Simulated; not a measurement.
**Molecular dynamics of Li3H8N4, charge -1**

The input (input.yaml):

```yaml
accuracy: low
crystal:
  lattice:
    - [0.0, 3.523519, 5.470627]
    - [3.494419, 0.0, 5.470627]
    - [3.494419, 3.523519, 0.0]
  atoms:
    - { symbol: Li, position: [0.33378114, 0.36353895, 0.6773377] }
    - { symbol: Li, position: [0.63245443, 0.60802857, 0.92455967] }
    - { symbol: Li, position: [0.88622954, 0.83866681, 0.68252524] }
    - { symbol: H, position: [0.80107928, 0.06619307, 1.0300656] }
    - { symbol: H, position: [0.23997881, 0.61927582, 0.19030557] }
    - { symbol: H, position: [0.0766885, 0.91618032, 0.30552835] }
    - { symbol: H, position: [1.00280737, 0.0344033, 0.74548979] }
    - { symbol: H, position: [0.46784902, 0.04995575, 0.36381435] }
    - { symbol: H, position: [0.12710863, 0.49772349, 0.14462923] }
    - { symbol: H, position: [0.02945913, 0.31344766, 0.24319182] }
    - { symbol: H, position: [0.34544391, 0.06053349, 0.70181573] }
    - { symbol: "N", position: [0.77685968, 0.21741473, 0.83880701] }
    - { symbol: "N", position: [0.2770817, 0.68816197, 0.28211659] }
    - { symbol: "N", position: [0.53729328, 0.99900087, 0.5380904] }
    - { symbol: "N", position: [1.04610899, 0.44813921, 1.0575297] }
total_charge: -1
basis:
  ecutwfc: 420.0
kpoints:
  mp_grid: { grid: [2, 2, 2] }
hamiltonian:
  xc: pbesol
scf:
  occupations: { method: fermi_dirac, width: 0.05 }
  lower_state_search: "off"
md:
  timestep: 0.5
  n_steps: 400
  ensemble: nvt_langevin
  temperature: 1440.0
  initial_velocities: maxwell_boltzmann
  seed: 805893
  friction: 0.01
```

Run as:

```bash
$ dft run input.yaml --threads 1 --pin off --max-ram 3072MiB --backend cpu --events-out ev --progress --plain --runs-dir out
```

It goes on from the last frame of an earlier run, with new velocities.

Output, in part (step lines):

```
md step     0: t =     0.00 fs  T =  1344.0 K  F+E_penalty+E_count = -2250.81363145 eV  E_kin = 2.605882 eV  (10 SCF iters)
md step     1: t =     0.50 fs  T =  1372.9 K  F+E_penalty+E_count = -2250.72359754 eV  E_kin = 2.661965 eV  (8 SCF iters)
md step     2: t =     1.00 fs  T =  1375.4 K  F+E_penalty+E_count = -2250.69334534 eV  E_kin = 2.666700 eV  (8 SCF iters)
md step     3: t =     1.50 fs  T =  1298.8 K  F+E_penalty+E_count = -2250.69893899 eV  E_kin = 2.518309 eV  (8 SCF iters)
md step     4: t =     2.00 fs  T =  1263.6 K  F+E_penalty+E_count = -2250.70767897 eV  E_kin = 2.450085 eV  (8 SCF iters)
md step     5: t =     2.50 fs  T =  1306.7 K  F+E_penalty+E_count = -2250.72295488 eV  E_kin = 2.533575 eV  (6 SCF iters)
md step     6: t =     3.00 fs  T =  1324.1 K  F+E_penalty+E_count = -2250.77366072 eV  E_kin = 2.567243 eV  (6 SCF iters)
md step     7: t =     3.50 fs  T =  1296.5 K  F+E_penalty+E_count = -2250.84577407 eV  E_kin = 2.513719 eV  (6 SCF iters)
[... lines left out ...]
md step   399: t =   199.50 fs  T =   924.0 K  F+E_penalty+E_count = -2250.18219522 eV  E_kin = 1.791618 eV  (6 SCF iters)
md step   400: t =   200.00 fs  T =   859.3 K  F+E_penalty+E_count = -2250.05745434 eV  E_kin = 1.666078 eV  (8 SCF iters)
```

The steps, from the saved trajectory:

```csv
time (fs),T (K),potential energy less start (eV)
0.0,1344,0.000
6.5,1338,0.060
13.0,1545,-0.205
19.5,1419,0.167
26.0,894,1.038
32.5,1549,0.077
39.0,1608,0.606
45.5,1496,0.502
52.0,1317,0.927
58.5,1437,0.742
65.0,2004,0.099
71.5,1072,1.262
78.0,1436,0.206
84.5,1273,0.096
91.0,1542,0.107
97.5,1355,0.725
104.0,1232,1.087
110.5,1879,0.136
117.0,2117,0.250
123.5,1881,0.097
130.0,1561,0.170
136.5,1389,0.569
143.0,1081,1.381
149.5,1366,0.991
156.0,1347,0.597
162.5,1242,0.992
169.0,1337,0.963
175.5,1064,0.708
182.0,1046,0.355
188.5,1094,0.247
195.0,1151,0.227
```

The run went to its last step. A run of 0.2 ps of so small a system gives no equilibrium averages. Limits of this set-up: coarse k mesh, low accuracy level, charged cell in a uniform background, uncorrected.

Mean squared displacements from the first frame to the last, about the centre of mass: Li 0.56 Å², H 1.28 Å², N 0.31 Å².

Last frame:

```xyz
15
Lattice="0.0000 3.5235 5.4706 3.4944 0.0000 5.4706 3.4944 3.5235 0.0000" Properties=species:S:1:pos:R:3
Li 4.274 3.210 4.926
Li 5.426 4.695 6.423
Li 5.739 4.842 9.577
H 3.894 5.959 5.614
H 3.812 0.581 4.881
H 4.417 1.145 6.331
H 2.850 4.764 6.358
H 0.588 3.791 2.353
H 2.854 0.217 3.468
H 1.618 0.967 3.491
H 1.542 2.727 2.298
N 3.510 4.876 5.612
N 3.865 1.414 5.695
N 4.876 3.454 8.358
N 5.421 6.995 9.112
```

The run took 10 min on 1 CPU thread of a shared host.
